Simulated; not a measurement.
# BN: a line through a two-coordinate scan

How does the energy of BN (R3m, No. 160; 4 atoms in the cell) vary with equal normal strain along x and y, at amplitude of mode 4 (35 cm⁻¹) = −0.145 Å?

Method: DFT PBEsol, scalar-relativistic, plane waves, PAW.

1 further run of the same task is left out (set aside as unsound or not needed).

## Step 1: The system as given

The structure is trigonal, space group R3m (No. 160). The conventional cell has a = 2.504 Å, b = 2.504 Å, c = 10.471 Å, α = 90.00°, β = 90.00°, γ = 120.00°. B (site symmetry 3m) has 3 N at 1.45 Å as nearest neighbours. N (site symmetry 3m) has 3 B at 1.45 Å as nearest neighbours.

Coordinates:

```cif
data_structure
_symmetry_space_group_name_H-M 'P 1'
_symmetry_Int_Tables_number 1
_cell_length_a 3.7780
_cell_length_b 3.7780
_cell_length_c 3.7780
_cell_angle_alpha 38.711
_cell_angle_beta 38.711
_cell_angle_gamma 38.711
_cell_volume 18.96
loop_
_atom_site_label
_atom_site_type_symbol
_atom_site_fract_x
_atom_site_fract_y
_atom_site_fract_z
_atom_site_occupancy
B1 B 0.99962 0.99962 0.99962 1
N1 N 0.33281 0.33281 0.33281 1
```

It goes back to an entry of the Materials Project, which need not be the stable form.

It is the result of an earlier relaxation at this level (volume 9.48 Å³/atom; gap on the mesh: 4.25 eV).

## Step 2: What is varied

The energy is mapped over a normal mode and a strain (zone-centre modes of the cell shown, which folds in the wave vector (1/2, 1/2, 1/2) of the primitive cell).

The axes are (1) amplitude of mode 4 (35 cm⁻¹), largest displacement in the unstrained cell: 7 values from −0.434 Å; (2) equal normal strain along x and y: 7 values from −4.00 %.

Nothing else is relaxed (the pattern is fixed in fractional coordinates). Energies count from the relaxed high-symmetry cell. Points are written as (first, second).

The modes come from a phonon run on the reference cell, made beforehand.

Displacement patterns for an amplitude of 1 (Å):

```tsv
atom	x1	y1	z1
B1	-0.500	0.866	0.000
B2	0.500	-0.866	0.000
N3	-0.499	0.865	0.000
N4	0.499	-0.865	0.000
```

## Step 3: The run at (−0.145 Å, −4.00 %)

The input, input.yaml:

```yaml
crystal:
  lattice:
    - [1.2020637084, -2.0820354168, 0.0]
    - [2.4041274167, 0.0, 0.0]
    - [1.2020637084, -0.6940118056, 6.9808187488]
  atoms:
    - { symbol: B, position: [0.5579713704, 0.5001907383, 0.4994277822] }
    - { symbol: B, position: [-0.0575920687, 0.0001885635, 0.9994343126] }
    - { symbol: "N", position: [0.8912767487, 0.8335949235, 0.4992152197] }
    - { symbol: "N", position: [0.2759109495, 0.3335927747, 0.9992216855] }
basis:
  ecutwfc: 520.0
kpoints:
  mp_grid: { grid: [12, 12, 10] }
hamiltonian:
  xc: pbesol
scf:
  occupations: { method: gaussian, width: 0.05 }
output:
  forces: true
  stress: true
  eigenvalues: true
  write_density: true
  write_potential: true
  elf: true
  volumetric_format: npy
```

Run with:

```sh
$ dft run input.yaml --threads 1 --pin off --max-ram 2048MiB --backend cpu --events-out ev --progress --plain --runs-dir out
```

Log:

```text
Warning: the atoms were moved onto the symmetric positions of the space group found under crystal.symmetry.tolerance 1.0e-5 (fractional; no operation is sought that the atoms, as they stand in a round, miss by more than twice it, and no atom is moved by as much as it), and the run uses the moved positions. Before a round's move an operation carried an atom to 4.56e-5 Å from where it should land, the largest such distance. Atom 0 (counting from 0) moved farthest, by 2.28e-5 Å; the longest move in fractions of the cell, of whichever atom, is 0.36 of the tolerance, in 1 round. To run the atoms as typed, lower crystal.symmetry.tolerance until the operations that they miss are no longer found, or set crystal.symmetry.detect: false (a key that needs symmetry detection or time reversal refuses this as the deck is read). The positions used, in the order of the run's atom list: position: [0.5579702814999999, 0.5001896509, 0.49943104740000005]; position: [-0.05759097980000003, 0.00018965090000006382, 0.9994310474]; position: [0.8912756694999999, 0.8335938491, 0.49921845260000003]; position: [0.2759120288000001, 0.33359384909999995, 0.9992184526]; The lattice was moved too: crystal.lattice keeps the space group found at crystal.symmetry.tolerance 1.0e-5 only nearly: the operation that it misses by the most changes a squared length by the fraction 2.19e-11. The run uses the lattice that is a stretch of the typed one, with no rotation, onto the one that keeps every operation to a double's rounding (on a very oblique basis the stretch itself rounds by more); the deck's lattice vector that moved farthest moved by 1.37e-11 Å. To run the lattice as typed, set crystal.symmetry.detect: false, as for the atoms. crystal.lattice made exact, in Å and degrees: [[1.2020637083888612, -2.0820354168064314, -2.869913297315603e-12], [2.404127416688861, 6.431078769165838e-12, -1.4349566486378567e-12], [1.2020637083884074, -0.6940118055927831, 6.980818748798566]]. Pasted over the deck's crystal.lattice, beside positions in fractional coordinates, it runs the same cell (given as lengths and angles, that cell in the form's own orientation, a rigid turn of the misfit's size from the one run here, for which a checkpoint.post_process_only pass over this run's state can be refused: where this run relaxes nothing, give such a pass this deck's own crystal.lattice, as typed; behind a relaxation, as crystal.lattice, the state's own cell, identity.cell in its checkpoint.json), and a matrix so pasted ends this notice, except on a very skew basis of the lattice, where the rounding of the pasted numbers themselves can read as a misfit: the cell is then moved again, and that move is told again. The lattice as run is in this notice's lattice.as_run_ang field (Run.prep()["deck_notices"] in Python, the deck_notice line of an events file, deck_notices of dft run --dry-run=json, or deck_notices in record.json in the deck's checkpoint.write directory).
Warning: crystal.symmetry: narrowed to the stabiliser of the k-point mesh — unitary ops 2 → 1; excluded 1 operation that carries a point of the 12×12×10 mesh (shift [0, 0, 0]) off the mesh (the run samples exactly the mesh kpoints.mp_grid names, as under crystal.symmetry.detect: false, and its converged state has the mesh's symmetry, not the crystal's; ε∞, the Born charges and the force constants of a linear response (`dielectric:` by the response, `phonons.method: dfpt`) are averaged over those of the crystal's operations that the state keeps within a tolerance, where `mesh_tensors`, `unaveraged_element` or `gamma_mean_max_change_ev_ang2` stands beside them; a row that `dielectric.field_direction` solves alone is averaged likewise, with nothing beside; a Γ-centred mesh of equal divisions is mapped onto itself by every operation and keeps the whole group, as does a half-shifted one under kpoints.further_shifts: images)
Warning: RAYON_NUM_THREADS=1 ignored (pool sized by the plan → 1); use --threads N
Engine: dft, x86_64-unknown-linux-gnu
Pseudopotentials: kind: paw
Pseudopotential: B, paw, valence charge 3, recommended cutoff 420 eV (normal), B.paw
Pseudopotential: N, paw, valence charge 5, recommended cutoff 420 eV (normal), N.paw
Functional definition: PBEsol
  exchange = pbesol_x
  correlation = pbesol_c
Crystal: 4 atoms, lattice volume = 34.942 Å³
Basis set: ecut = 520 eV, 961 PW (Γ), exchange–correlation on 36×36×108 points (8 copies of the dense FFT grid, shifted against one another)
Bands: 12, of which v1, the nominal top of the filled ones, is band 8 counted from 1 (7 counted from 0)
Symmetry: 1 space group operations
k-points: 724 of 1440 (time reversal used)
Non-local potential: B, projectors of the file, l = 0: 2, l = 1: 2, l = 2: 1
Non-local potential: N, projectors of the file, l = 0: 2, l = 1: 2, l = 2: 1
PAW form: soft (Blöchl's): semilocal exchange-correlation on the pseudo side does not see the compensation charge
PAW frozen core: B, regenerated for the run's functional, and the local potential with it (the file was generated under x = pbe(κ = 0.804, μ = 0.2195149727645171), c = pbe(β = 0.06672455060314922))
PAW frozen core: N, regenerated for the run's functional, and the local potential with it (the file was generated under x = pbe(κ = 0.804, μ = 0.2195149727645171), c = pbe(β = 0.06672455060314922))
PAW one-centre angular grid: B, 110 points (default); XC on 64 Gauss nodes
PAW one-centre angular grid: N, 110 points (default); XC on 64 Gauss nodes
Initial density: superposition of atomic densities (neutral atoms: chi_scale 0, normalization atom), corrected by the library's trained network
Initial wavefunctions: pseudopotential atomic-orbital guess
Functional: x = pbesol(κ = 0.804, μ = 0.12345679012345678), c = pbesol(β = 0.046)
SCF iter   1: F=—  HF=-1067.143941 eV  |F-HF|=—  |Δ(HF+E_count)|=         —  Δρ=8.56e-3  dr2=2.41e-2  ethr=1.77e-3  ⟨swp⟩=6.4  Hψ=54001  notcnv=0
preconditioner: auto → none  [insulator: Δε(μ)=4.281 eV  Ē_g=16.485 eV  σ=0.050 eV  W_gap=1.00  n_scr=4 (ndim 8)  ℏωp=25.1 eV  f_vac=0.054  D(μ)=0.00/eV (n_scr^D=0)  ε∞_Penn≈3.3]
SCF iter   2: F=—  HF=-1067.137073 eV  |F-HF|=—  |Δ(HF+E_count)|=   6.87e-3  Δρ=2.88e-3  dr2=1.66e-3  ethr=1.51e-4  ⟨swp⟩=2.6  Hψ=22428  notcnv=0
SCF iter   3: F=—  HF=-1067.136718 eV  |F-HF|=—  |Δ(HF+E_count)|=   3.55e-4  Δρ=8.66e-4  dr2=1.19e-4  ethr=1.04e-5  ⟨swp⟩=2.2  Hψ=14093  notcnv=0
SCF iter   4: F=—  HF=-1067.136793 eV  |F-HF|=—  |Δ(HF+E_count)|=   7.54e-5  Δρ=1.96e-4  dr2=2.96e-6  ethr=7.42e-7  ⟨swp⟩=2.6  Hψ=14182  notcnv=0
SCF iter   5: F=—  HF=-1067.136816 eV  |F-HF|=—  |Δ(HF+E_count)|=   2.26e-5  Δρ=1.65e-5  dr2=3.74e-8  ethr=1.85e-8  ⟨swp⟩=2.0  Hψ=13401  notcnv=0
SCF iter   6: F=-1067.136816 eV  HF=-1067.136816 eV  |F-HF|=2.89e-10  |Δ(HF+E_count)|=   4.61e-8  Δρ=1.23e-6  dr2=2.52e-10  ethr=2.34e-10  ⟨swp⟩=5.7  Hψ=52491  notcnv=0
SCF 1 converged in 6 iterations: F = -1067.136816 eV  dr2 = 2.52e-10
SCF converged after 6 iterations
Free energy (F): -1067.136816 eV
Harris-Foulkes:  -1067.136816 eV  (|F-HF|=2.89e-10)
Internal energy: -1067.136816 eV  (E = F + TS)
E sigma→0 (E₀):  -1067.136816 eV
Fermi energy:    7.133573 eV
--- Per-component energies (eV) ---
  E_band       = -40.817847
  E_kinetic    = 378.183116
  E_local      = -775.791030  (includes V_loc(G=0)·N_el)
  E_nonlocal   = 119.333631
  E_hartree    = 258.206577
  E_xc         = -185.419430
  E_vxc        = -231.151043  (∫ρ·V_xc dr)
  E_paw        = -399.525305  (= ΣΔE_a)
  E_vpaw       = -47.805411  (= ΣTr[D̂ρ^β])
  E_aug_tail   = 0.000016  (compensation charges beyond the density's cutoff)
  E_ewald      = -462.210012
  E_core_change = 0.085620  (= ΣΔE_core)
  E_smearing   = -0.000000  (= −TS)
  E_closure    = -0.000000  (closes the sum)
  Σ components = -1067.136816   (vs F -1067.136816, Δ=0.00e0)
--- Forces (eV/Å), atoms counted from 1 ---
  atom   1  B     -0.00591766     0.00927330    -0.00554455
  atom   2  B      0.00507718    -0.00977043    -0.00554007
  atom   3  N     -0.00023599     0.00138508     0.00553130
  atom   4  N      0.00107636    -0.00088793     0.00554038
  max |Σ_I F_I| component: 1.29e-5 eV/Å
--- Stress (GPa, compression-positive) ---
       50.091866       0.011262      -0.064469
        0.011262      50.078890      -0.037235
       -0.064469      -0.037235       0.154999
  P = ⅓ Tr σ = 33.4419 GPa (334.419 kbar)
--- Band table (eV; the first three rows and the last of 724) ---
  k-point 0: bands = ["-13.5833", "-13.3881", "-1.8442", "-0.2363", "3.7240", "3.7248", "3.7341", "3.7350", "9.5627", "14.5922", "17.4769", "17.4803"]
  k-point 1: bands = ["-13.5787", "-13.3931", "-1.8112", "-0.2849", "3.7241", "3.7248", "3.7341", "3.7349", "9.6658", "14.4072", "17.4773", "17.4806"]
  k-point 2: bands = ["-13.5653", "-13.4075", "-1.7142", "-0.4221", "3.7243", "3.7249", "3.7340", "3.7347", "9.9655", "13.9165", "17.4785", "17.4813"]
  k-point 723: bands = ["-10.0177", "-9.9873", "-4.5400", "-4.4870", "0.5650", "0.5678", "3.6607", "3.9368", "9.5824", "10.1961", "15.6074", "15.9062"]
```

Wall time 23 s (1 thread of Intel Xeon 6975P-C (Granite Rapids), shared host); peak memory 0.75 GiB.

The maps below are laid out on this run's own conventional cell (a, b, c = 4.164, 2.404, 7.117 Å).

Density in a lattice plane of the grid's cell (edges 4.16 and 2.40 Å, at 0.499 of the third edge), which holds B and N.

Ten even steps from ' ' (0.19 e/Å³) to '@' (3.82 e/Å³):
```
::++%%@@@@@@@@##++--::      ......            ..
::++%%@@@@@@##++--::::....::::::....          ..
::==**####**==--::......::--------::....      ..
::--======--::....  ....::==++**++==--::........
..::--::::..          ..::==##@@@@%%**==--::....
  ........            ..::++%%@@@@@@%%**==--::..
    ......            ..::++%%@@@@@@@@##++--::  
..::::::....          ..::++%%@@@@@@##++--::::..
::--------::....      ..::==**####**==--::......
::==++**++==--::........::--======--::....  ....
::==##@@@@%%**==--::......::--::::..          ..
::++%%@@@@@@%%**==--::..  ........            ..
```
Columns run along the first of these edges and rows up along the second, over one cell in 24 and 12 even steps from the bottom left corner. Atoms in the plane (fractional): B at (1.00, 0.44), B at (0.50, 0.94), N at (0.17, 0.94), N at (0.67, 0.44).

ELF in the same plane.

Ten even steps from ' ' (0.00) to '@' (0.92):
```
####++..  ::**@@@@%%++      ..----::..      ::++
%%%%##++--==##@@@@%%==  ..--**##**++--......::++
%%@@@@@@%%####%%##**----++%%@@@@%%##**==--::--++
##@@@@@@@@%%##**==----++%%@@@@@@%%%%####**++--==
::**%%%%##**==::....::++%%@@%%##++**##%%%%##==..
    ::====--....  ..::++####++::..::**@@@@%%==  
    ..----::..      ::++####++..  ::**@@@@%%++  
..--**##**++--......::++%%%%##++--==##@@@@%%==  
++%%@@@@%%##**==--::--++%%@@@@@@%%####%%##**----
%%@@@@@@%%%%####**++--==##@@@@@@@@%%##**==----++
%%@@%%##++**##%%%%##==..::**%%%%##**==::....::++
####++::..::**@@@@%%==      ::====--....  ..::++
```
Columns run along the first of these edges and rows up along the second, over one cell in 24 and 12 even steps from the bottom left corner. Atoms in the plane (fractional): B at (1.00, 0.44), B at (0.50, 0.94), N at (0.17, 0.94), N at (0.67, 0.44).

Both are smooth fields of the valence electrons: close to the nuclei they are not physical.

Outside the cores ELF peaks at 0.94 on the B–N line, 0.7 Å from B; 0.92 on the N–B line, 0.6 Å from N.

On the map this point reads 0.434 eV.

(Part 1 of 3 ends here.)
